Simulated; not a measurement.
**GaAs (singlet): wave-function methods side by side, cc-pVTZ**

How much of the correlation energy of GaAs (singlet) does each wave-function method recover here?

Method: cc-pVTZ, core rule «outside noble gas», up to 28 orbitals frozen; program: unnamed code, Gaussian basis.

To be run: UHF; CCSD(T) on RHF; CCSD(T) on UHF; BCCD(T) on RHF; CISD; CCSDT(Q) on RHF; CCSDT(Q) on UHF; CCSDTQ on RHF; CASSCF and MRCISD+Q, 8 electrons in 8 orbitals; CASSCF and MRCISD+Q(relaxed), 8 electrons in 8 orbitals; CASSCF and NEVPT2, 8 electrons in 8 orbitals.

6 further runs of the same task are left out: 2 for a known fault of the program, 4 set aside as unsound or not needed. Runs told in other sessions of the task aren't counted.

**1. The geometry**

The geometry is a PBE0/def2-TZVP stationary point (not a proven minimum). No spin-orbit coupling is included. The filled d shell of Ga, As may be among the frozen orbitals whatever the setting's name suggests.

2 atoms, charge 0, spin multiplicity 1.

Atoms are counted from 1 here; the program's logs count them from 0.

Bond lengths: Ga1–As2 2.172 Å.

In the tables R marks a restricted determinant and U an unrestricted one; 'valence' is the active space of 8 electrons in 8 orbitals; energies count from the table's Hartree-Fock row.

**2. UHF**

Input file in.yaml:

```yaml
crystal:
  periodic: [false, false, false]
  atoms:
    - {symbol: Ga, position_ang: [0.000000, 0.000000, 0.000000]}
    - {symbol: As, position_ang: [0.000000, 0.000000, 2.171900]}
basis:
  gaussian: {orbitals: cc-pVTZ}
magnetization: {spin_polarized: true, initial_magnetization: 0}
hamiltonian: {xc: hf}
output: {orbitals: {seedname: orbitals}}
```

Command:

```sh
dft run in.yaml --threads 1 --pin off --events-out ev --progress --plain --max-ram 2816MiB --backend cpu
```

Log:

```text
Functional definition: HF
  name "HF"
  cite "Fock, Z. Phys. 61, 126 (1930) doi:10.1007/BF01340294"
  parent pbe
  exchange = exact_x
  correlation = 0
576 factors; integrals over basis functions are off by at most 1.0e-3 eV
mean field evaluation 1: about -113128.1700 eV, gradient 1.3e1 eV
mean field evaluation 2: about -113128.1941 eV, gradient 1.3e1 eV
mean field evaluation 4: about -113129.7933 eV, gradient 9.3e-1 eV
mean field evaluation 8: about -113129.8044 eV, gradient 2.3e-3 eV
mean field evaluation 16: about -113129.8568 eV, gradient 5.8e-1 eV
mean field evaluation 32: about -113131.2792 eV, gradient 2.7e-5 eV
mean field evaluation 64: about -113129.9901 eV, gradient 8.3e-2 eV
mean field evaluation 96: about -113131.2288 eV, gradient 9.6e-1 eV
mean field evaluation 128: about -113130.4739 eV, gradient 4.9e0 eV
mean field evaluation 160: about -113131.0014 eV, gradient 7.2e-1 eV
mean field evaluation 192: about -113127.8491 eV, gradient 5.5e0 eV
mean field evaluation 224: about -113131.2331 eV, gradient 7.3e-1 eV
mean field evaluation 256: about -113131.2669 eV, gradient 2.0e-1 eV
mean field evaluation 288: about -113127.2371 eV, gradient 8.5e0 eV
mean field evaluation 320: about -113131.2387 eV, gradient 5.8e-1 eV
mean field evaluation 352: about -113126.8785 eV, gradient 7.2e0 eV
mean field evaluation 384: about -113113.0998 eV, gradient 2.1e1 eV
mean field evaluation 416: about -113131.1475 eV, gradient 7.1e-1 eV
mean field -113131.27919368 eV, -4157.4978272327 hartree, gradient 1.9e-5 eV, S^2 1.057089; 13 other end points of the search recorded, 0 dependent functions left out
reference -113131.27919368 eV, -4157.4978272327 hartree; 32, 32 occupied and 54, 54 virtual orbitals, 576 factors
Total energy: -113131.27919368 eV, -4157.4978272327 hartree
```

It took 22 s on 1 thread of AMD EPYC 7R13, shared host.

From the report: ⟨S²⟩ of the determinant 1.057 (pure singlet: 0.00). The determinant of HF (⟨S²⟩ 1.06) is far from a pure spin state, so its energy mixes those of several spin states; that is harmless only where they are near-degenerate.

The unrestricted solution breaks the spin symmetry, so the restricted determinant is unstable here.

**3. CCSD(T) on RHF**

Input file in.yaml:

```yaml
crystal:
  periodic: [false, false, false]
  atoms:
    - {symbol: Ga, position_ang: [0.000000, 0.000000, 0.000000]}
    - {symbol: As, position_ang: [0.000000, 0.000000, 2.171900]}
basis:
  gaussian: {orbitals: cc-pVTZ}
magnetization: {spin_polarized: false}
correlation: {method: ccsd_t, electrons: outside_noble_gas}
```

Launched as before.

Log (excerpt; [...] marks lines left out):

```text
Functional definition: HF
  name "HF"
  cite "Fock, Z. Phys. 61, 126 (1930) doi:10.1007/BF01340294"
  parent pbe
[...]
576 factors; integrals over basis functions are off by at most 1.0e-3 eV
[...]
mean field -113129.88012852 eV, -4157.4464125363 hartree, gradient 6.5e-6 eV, S^2 0.000000; 14 other end points of the search recorded, 0 dependent functions left out; unrestricted orbitals would lower it
[...]
determinant -113129.88012852 eV, -4157.4464125363 hartree, with singles and doubles -113135.45435646 eV, -4157.6512616346 hartree
determinant -113129.80443646 eV, -4157.4436309043 hartree, with singles and doubles -113135.51882653 eV, -4157.6536308659 hartree
determinant -113129.63931751 eV, -4157.4375628949 hartree, with singles and doubles -113134.67101004 eV, -4157.6224741849 hartree
determinant -113129.88012852 eV, -4157.4464125363 hartree, with singles and doubles -113135.51217618 eV, -4157.6533864700 hartree
determinant -113129.80443646 eV, -4157.4436309043 hartree, with singles and doubles -113135.46073728 eV, -4157.6514961255 hartree
[...]
unrestricted determinant -113131.27919368 eV, -4157.4978272327 hartree, S^2 1.0571
28 core orbitals not correlated: weight in the atoms' cores, before any rotation towards them, 0.998 or more for the frozen orbitals, at most 0.002 for the correlated occupied ones
reference -113129.80443646 eV, -4157.4436309043 hartree; 4, 4 occupied and 54, 54 virtual orbitals, 576 factors
second order -5.16751788 eV of doubles, -0.00000000 eV of singles
cycle   1  -5.65630439 eV  change   -3.6e-6 eV  update   2.9e-6
perturbative correction -0.42800456 eV, -0.0157288775 hartree
Total energy: -113135.88874541 eV, -4157.6672251343 hartree
```

Wall time 29 s (1 thread of AMD EPYC 7R13, shared host).

From the report: correlation -6.0843 eV; T1 0.040; largest double amplitude 0.13.

**4. CCSD(T) on UHF**

Edit in.yaml of step 3 so:

```diff
@@ -7,3 +7,3 @@
   gaussian: {orbitals: cc-pVTZ}
-magnetization: {spin_polarized: false}
+magnetization: {spin_polarized: true, initial_magnetization: 0}
 correlation: {method: ccsd_t, electrons: outside_noble_gas}
```

Same command.

Log (excerpt; [...] marks lines left out):

```text
Functional definition: HF
  name "HF"
  cite "Fock, Z. Phys. 61, 126 (1930) doi:10.1007/BF01340294"
  parent pbe
[...]
576 factors; integrals over basis functions are off by at most 1.0e-3 eV
[...]
mean field -113131.27919368 eV, -4157.4978272327 hartree, gradient 2.7e-6 eV, S^2 1.057089; 28 other end points of the search recorded, 0 dependent functions left out
determinant -113131.27919368 eV, -4157.4978272327 hartree, with singles and doubles -113135.89698314 eV, -4157.6675278649 hartree
determinant -113130.90436322 eV, -4157.4840524674 hartree, with singles and doubles -113135.36852795 eV, -4157.6481074949 hartree
determinant -113129.99128408 eV, -4157.4504974279 hartree, with singles and doubles -113135.34544290 eV, -4157.6472591352 hartree
determinant -113129.80443646 eV, -4157.4436309043 hartree, with singles and doubles -113135.52202273 eV, -4157.6537483243 hartree
[...]
determinant -113131.27919368 eV, -4157.4978272327 hartree, with singles and doubles -113135.85816258 eV, -4157.6661012358 hartree
determinant -113130.90436322 eV, -4157.4840524674 hartree, with singles and doubles -113135.32377667 eV, -4157.6464629160 hartree
determinant -113129.80443646 eV, -4157.4436309043 hartree, with singles and doubles -113135.46074292 eV, -4157.6514963326 hartree
28 core orbitals not correlated: weight in the atoms' cores, before any rotation towards them, 0.997 or more for the frozen orbitals, at most 0.003 for the correlated occupied ones
reference -113131.27919368 eV, -4157.4978272327 hartree; 4, 4 occupied and 54, 54 virtual orbitals, 576 factors
second order -3.91346311 eV of doubles, -0.00000000 eV of singles
cycle   1  -4.57896769 eV  change    1.2e-6 eV  update   2.3e-6
perturbative correction -0.27197298 eV, -0.0099948226 hartree
WARN: the results are in doubt because among natural orbitals full CI differs from the method by +0.279 eV
Total energy: -113136.13013435 eV, -4157.6760960142 hartree
In doubt: among natural orbitals full CI differs from the method by +0.279 eV
```

Wall time 1.8 min (1 thread of AMD EPYC 7R13, shared host).

From the report: ⟨S²⟩ of the determinant 1.057 (pure singlet: 0.00); correlation -4.8509 eV; T1 0.025; largest double amplitude 0.07. The determinant of CCSD(T) (⟨S²⟩ 1.06) is far from a pure spin state, so its energy mixes those of several spin states; high orders of coupled cluster remove much of that, low ones don't. Mind the lines of doubt at the end of the log.

**5. BCCD(T) on RHF**

Input file in.yaml:

```yaml
crystal:
  periodic: [false, false, false]
  atoms:
    - {symbol: Ga, position_ang: [0.000000, 0.000000, 0.000000]}
    - {symbol: As, position_ang: [0.000000, 0.000000, 2.171900]}
basis:
  gaussian: {orbitals: cc-pVTZ}
magnetization: {spin_polarized: false}
correlation: {method: bccd_t, electrons: outside_noble_gas}
```

Launched as before.

Log (excerpt; [...] marks lines left out):

```text
Functional definition: HF
  name "HF"
  cite "Fock, Z. Phys. 61, 126 (1930) doi:10.1007/BF01340294"
  parent pbe
[...]
576 factors; integrals over basis functions are off by at most 1.0e-3 eV
[...]
mean field -113129.88012852 eV, -4157.4464125363 hartree, gradient 6.5e-6 eV, S^2 0.000000; 14 other end points of the search recorded, 0 dependent functions left out; unrestricted orbitals would lower it
[...]
determinant -113129.88012852 eV, -4157.4464125363 hartree, with singles and doubles -113135.45435646 eV, -4157.6512616346 hartree
determinant -113129.80443646 eV, -4157.4436309043 hartree, with singles and doubles -113135.51882653 eV, -4157.6536308659 hartree
determinant -113129.63931751 eV, -4157.4375628949 hartree, with singles and doubles -113134.67101004 eV, -4157.6224741849 hartree
determinant -113129.88012852 eV, -4157.4464125363 hartree, with singles and doubles -113135.51217618 eV, -4157.6533864700 hartree
determinant -113129.80443646 eV, -4157.4436309043 hartree, with singles and doubles -113135.46073728 eV, -4157.6514961255 hartree
[...]
unrestricted determinant -113131.27919368 eV, -4157.4978272327 hartree, S^2 1.0571
28 core orbitals not correlated: weight in the atoms' cores, before any rotation towards them, 0.998 or more for the frozen orbitals, at most 0.002 for the correlated occupied ones
reference -113129.80443646 eV, -4157.4436309043 hartree; 4, 4 occupied and 54, 54 virtual orbitals, 576 factors
second order -5.16751788 eV of doubles, -0.00000000 eV of singles
cycle   1  -5.59721026 eV  change    5.9e-2 eV  update   2.2e-2
[...]
cycle   9  -5.61145106 eV  change    1.4e-6 eV  update   4.6e-6
perturbative correction -0.46927264 eV, -0.0172454515 hartree
Total energy: -113135.88516016 eV, -4157.6670933786 hartree
```

Run time: 32 s. Hardware: 1 thread of AMD EPYC 7R13, shared host.

From the report: correlation -6.0807 eV; largest double amplitude 0.13.

**6. CISD**

Edit in.yaml of step 5 so:

```diff
@@ -7,3 +7,2 @@
   gaussian: {orbitals: cc-pVTZ}
-magnetization: {spin_polarized: false}
-correlation: {method: bccd_t, electrons: outside_noble_gas}
+correlation: {active_space: {ras: {orbitals: [4, 0, 54], electrons: 8, max_holes: 2, max_particles: 2}, fixed_orbitals: true}}
```

Launched as before.

Log (excerpt; [...] marks lines left out):

```text
Functional definition: HF
  name "HF"
  cite "Fock, Z. Phys. 61, 126 (1930) doi:10.1007/BF01340294"
  parent pbe
[...]
576 factors; integrals over basis functions are off by at most 1.0e-3 eV
[...]
mean field -113129.88012852 eV, -4157.4464125363 hartree, gradient 6.5e-6 eV, S^2 0.000000; 13 other end points of the search recorded, 0 dependent functions left out
reference -113129.88012852 eV, -4157.4464125363 hartree; 32, 32 occupied and 54, 54 virtual orbitals, 576 factors
state -113134.84344042 eV, -4157.6288108842 hartree
Total energy: -113134.84344042 eV, -4157.6288108842 hartree
```

Run time: 8 s. Hardware: 1 thread of AMD EPYC 7R13, shared host.

From the report: 32,675 determinants.

**7. CCSDT(Q) on RHF**

Input file in.yaml:

```yaml
crystal:
  periodic: [false, false, false]
  atoms:
    - {symbol: Ga, position_ang: [0.000000, 0.000000, 0.000000]}
    - {symbol: As, position_ang: [0.000000, 0.000000, 2.171900]}
basis:
  gaussian: {orbitals: cc-pVTZ}
magnetization: {spin_polarized: false}
correlation: {method: ccsdt_q, electrons: outside_noble_gas}
```

The command is unchanged.

Log (excerpt; [...] marks lines left out):

```text
Functional definition: HF
  name "HF"
  cite "Fock, Z. Phys. 61, 126 (1930) doi:10.1007/BF01340294"
  parent pbe
[...]
947 factors; integrals over basis functions are off by at most 2.0e-7 eV
[...]
mean field -113129.88016486 eV, -4157.4464138716 hartree, gradient 1.7e-6 eV, S^2 0.000000; 14 other end points of the search recorded, 0 dependent functions left out; unrestricted orbitals would lower it
[...]
determinant -113129.88016486 eV, -4157.4464138716 hartree, with singles and doubles -113135.45442136 eV, -4157.6512640198 hartree
determinant -113129.80447505 eV, -4157.4436323225 hartree, with singles and doubles -113135.51888996 eV, -4157.6536331969 hartree
determinant -113129.63935317 eV, -4157.4375642052 hartree, with singles and doubles -113134.67107581 eV, -4157.6224766016 hartree
determinant -113129.88016486 eV, -4157.4464138716 hartree, with singles and doubles -113135.51221433 eV, -4157.6533878722 hartree
determinant -113129.80447505 eV, -4157.4436323225 hartree, with singles and doubles -113135.46077468 eV, -4157.6514974998 hartree
[...]
unrestricted determinant -113131.27923083 eV, -4157.4978285977 hartree, S^2 1.0571
28 core orbitals not correlated: weight in the atoms' cores, before any rotation towards them, 0.998 or more for the frozen orbitals, at most 0.002 for the correlated occupied ones
reference -113129.80447505 eV, -4157.4436323225 hartree; 4, 4 occupied and 54, 54 virtual orbitals, 947 factors
second order -5.16755343 eV of doubles, -0.00000000 eV of singles
cycle   1  -5.28856019 eV  change   -1.2e-1 eV  update   1.4e-1
[...]
cycle  21  -6.10738499 eV  change   -2.3e-7 eV  update   2.8e-7
perturbative correction -0.05604145 eV, -0.0020594853 hartree
Total energy: -113135.96790149 eV, -4157.6701340663 hartree
```

It took 52 s on 1 thread of AMD EPYC 7R13, shared host; peak memory 0.42 GiB.

From the report: correlation -6.1634 eV; T1 0.041; largest double amplitude 0.15.

**8. CCSDT(Q) on UHF**

Edit in.yaml of step 7 so:

```diff
@@ -7,3 +7,3 @@
   gaussian: {orbitals: cc-pVTZ}
-magnetization: {spin_polarized: false}
+magnetization: {spin_polarized: true, initial_magnetization: 0}
 correlation: {method: ccsdt_q, electrons: outside_noble_gas}
```

Command:

```sh
dft run in.yaml --threads 2 --pin off --events-out ev --progress --plain --max-ram 16896MiB --backend cuda --devices 0, --max-vram 18GiB
```

Log (excerpt; [...] marks lines left out):

```text
Functional definition: HF
  name "HF"
  cite "Fock, Z. Phys. 61, 126 (1930) doi:10.1007/BF01340294"
  parent pbe
[...]
947 factors; integrals over basis functions are off by at most 2.0e-7 eV
[...]
mean field -113131.27923083 eV, -4157.4978285978 hartree, gradient 1.5e-6 eV, S^2 1.057089; 28 other end points of the search recorded, 0 dependent functions left out
determinant -113131.27923083 eV, -4157.4978285978 hartree, with singles and doubles -113135.89703992 eV, -4157.6675299518 hartree
determinant -113130.90440027 eV, -4157.4840538287 hartree, with singles and doubles -113135.36858256 eV, -4157.6481095021 hartree
determinant -113129.99132508 eV, -4157.4504989343 hartree, with singles and doubles -113135.34549163 eV, -4157.6472609260 hartree
determinant -113129.80447505 eV, -4157.4436323225 hartree, with singles and doubles -113135.52208505 eV, -4157.6537506145 hartree
[...]
determinant -113130.90440027 eV, -4157.4840538287 hartree, with singles and doubles -113135.32381210 eV, -4157.6464642180 hartree
determinant -113129.80447505 eV, -4157.4436323225 hartree, with singles and doubles -113135.46077688 eV, -4157.6514975808 hartree
28 core orbitals not correlated: weight in the atoms' cores, before any rotation towards them, 0.997 or more for the frozen orbitals, at most 0.003 for the correlated occupied ones
reference -113131.27923083 eV, -4157.4978285978 hartree; 4, 4 occupied and 54, 54 virtual orbitals, 947 factors
second order -3.91348954 eV of doubles, -0.00000000 eV of singles
cycle   1  -4.33576779 eV  change   -4.2e-1 eV  update   9.2e-2
[...]
cycle  29  -4.96973698 eV  change    1.1e-7 eV  update   3.6e-7
perturbative correction -0.06752740 eV, -0.0024815860 hartree
WARN: the results are in doubt because among natural orbitals full CI differs from the method by +0.489 eV
Total energy: -113136.31649520 eV, -4157.6829446490 hartree
In doubt: among natural orbitals full CI differs from the method by +0.489 eV
```

Run time: 20 s. Hardware: 1 × H100 (card shared with other runs) with 2 threads of AMD EPYC 7R13, shared host; peak host memory 0.85 GiB.

From the report: ⟨S²⟩ of the determinant 1.057 (pure singlet: 0.00); correlation -5.0373 eV; T1 0.028; largest double amplitude 0.41. The determinant of CCSDT(Q) (⟨S²⟩ 1.06) is far from a pure spin state, so its energy mixes those of several spin states; high orders of coupled cluster remove much of that, low ones don't. The program marks this result as in doubt; its last lines say why.

**9. CCSDTQ on RHF**

Input file in.yaml:

```yaml
crystal:
  periodic: [false, false, false]
  atoms:
    - {symbol: Ga, position_ang: [0.000000, 0.000000, 0.000000]}
    - {symbol: As, position_ang: [0.000000, 0.000000, 2.171900]}
basis:
  gaussian: {orbitals: cc-pVTZ}
magnetization: {spin_polarized: false}
correlation: {method: ccsdtq, electrons: outside_noble_gas}
```

Same command.

Log (excerpt; [...] marks lines left out):

```text
Functional definition: HF
  name "HF"
  cite "Fock, Z. Phys. 61, 126 (1930) doi:10.1007/BF01340294"
  parent pbe
[...]
947 factors; integrals over basis functions are off by at most 2.0e-7 eV
[...]
mean field -113129.88016486 eV, -4157.4464138716 hartree, gradient 1.7e-6 eV, S^2 0.000000; 14 other end points of the search recorded, 0 dependent functions left out; unrestricted orbitals would lower it
[...]
determinant -113129.88016486 eV, -4157.4464138716 hartree, with singles and doubles -113135.45441920 eV, -4157.6512639402 hartree
determinant -113129.80447505 eV, -4157.4436323225 hartree, with singles and doubles -113135.51888845 eV, -4157.6536331416 hartree
determinant -113129.63935317 eV, -4157.4375642052 hartree, with singles and doubles -113134.67107542 eV, -4157.6224765872 hartree
determinant -113129.88016486 eV, -4157.4464138716 hartree, with singles and doubles -113135.51221434 eV, -4157.6533878725 hartree
determinant -113129.80447505 eV, -4157.4436323225 hartree, with singles and doubles -113135.46077178 eV, -4157.6514973934 hartree
[...]
unrestricted determinant -113131.27923083 eV, -4157.4978285977 hartree, S^2 1.0571
28 core orbitals not correlated: weight in the atoms' cores, before any rotation towards them, 0.998 or more for the frozen orbitals, at most 0.002 for the correlated occupied ones
reference -113129.80447505 eV, -4157.4436323225 hartree; 4, 4 occupied and 54, 54 virtual orbitals, 947 factors
second order -5.16755343 eV of doubles, -0.00000000 eV of singles
cycle   1  -5.28856356 eV  change   -1.2e-1 eV  update   1.4e-1
[...]
cycle  22  -6.15621549 eV  change   -1.0e-6 eV  update   6.5e-7
Total energy: -113135.96069054 eV, -4157.6698690688 hartree
```

Run time: 34 s. Hardware: 1 × H100 (card shared with other runs) with 2 threads of AMD EPYC 7R13, shared host; peak host memory 1 GiB.

From the report: correlation -6.1562 eV; T1 0.040; largest double amplitude 0.15.

**10. CASSCF and MRCISD+Q, 8 electrons in 8 orbitals**

Input file in.yaml:

```yaml
crystal:
  periodic: [false, false, false]
  atoms:
    - {symbol: Ga, position_ang: [0.000000, 0.000000, 0.000000]}
    - {symbol: As, position_ang: [0.000000, 0.000000, 2.171900]}
basis:
  gaussian: {orbitals: cc-pVTZ}
correlation: {method: fic_mrcisd_q, electrons: outside_noble_gas, active_space: {window: {electrons: 8, orbitals: 8}, shells: [{species: As, l: s, shell: 4}, {species: As, l: p, shell: 4}, {species: Ga, l: s, shell: 4}, {species: Ga, l: p, shell: 4}]}}
```

Launched as before.

Log (excerpt; [...] marks lines left out):

```text
Functional definition: HF
  name "HF"
  cite "Fock, Z. Phys. 61, 126 (1930) doi:10.1007/BF01340294"
  parent pbe
[...]
947 factors; integrals over basis functions are off by at most 2.0e-7 eV
[...]
mean field -113129.88016486 eV, -4157.4464138716 hartree, gradient 1.7e-6 eV, S^2 0.000000; 13 other end points of the search recorded, 0 dependent functions left out; unrestricted orbitals would lower it
reference -113129.88016486 eV, -4157.4464138716 hartree; 32, 32 occupied and 54, 54 virtual orbitals, 947 factors
state -113132.41350224 eV, -4157.5395123032 hartree
contracted CI cycle   1: correlation 0.00000000 eV, 0.0000000000 hartree, residual 1.33e1 eV
contracted CI cycle   2: correlation -3.13668622 eV, -0.1152710926 hartree, residual 2.67e0 eV
contracted CI cycle   3: correlation -3.26655465 eV, -0.1200436691 hartree, residual 6.09e-1 eV
contracted CI cycle   4: correlation -3.27329808 eV, -0.1202914856 hartree, residual 1.64e-1 eV
contracted CI cycle   5: correlation -3.27378698 eV, -0.1203094524 hartree, residual 4.69e-2 eV
contracted CI cycle   6: correlation -3.27382564 eV, -0.1203108731 hartree, residual 1.38e-2 eV
contracted CI cycle   7: correlation -3.27382896 eV, -0.1203109952 hartree, residual 3.91e-3 eV
contracted CI cycle   8: correlation -3.27382922 eV, -0.1203110046 hartree, residual 1.07e-3 eV
state -113132.41350224 eV, -4157.5395123032 hartree; corrected -113135.93614893 eV, -4157.6689671813 hartree
Total energy: -113135.93614893 eV, -4157.6689671813 hartree
Checks for a lower state left out: starts, orbital_swaps
```

Wall time 4.2 s (1 × H100 (card shared with other runs) with 2 threads of AMD EPYC 7R13, shared host); peak host memory 0.86 GiB.

From the report: 1,284 determinants; active occupations 1.99, 1.91, 1.91, 1.86, 0.14, 0.08, 0.08, 0.01.

[end of part 1 of 2]
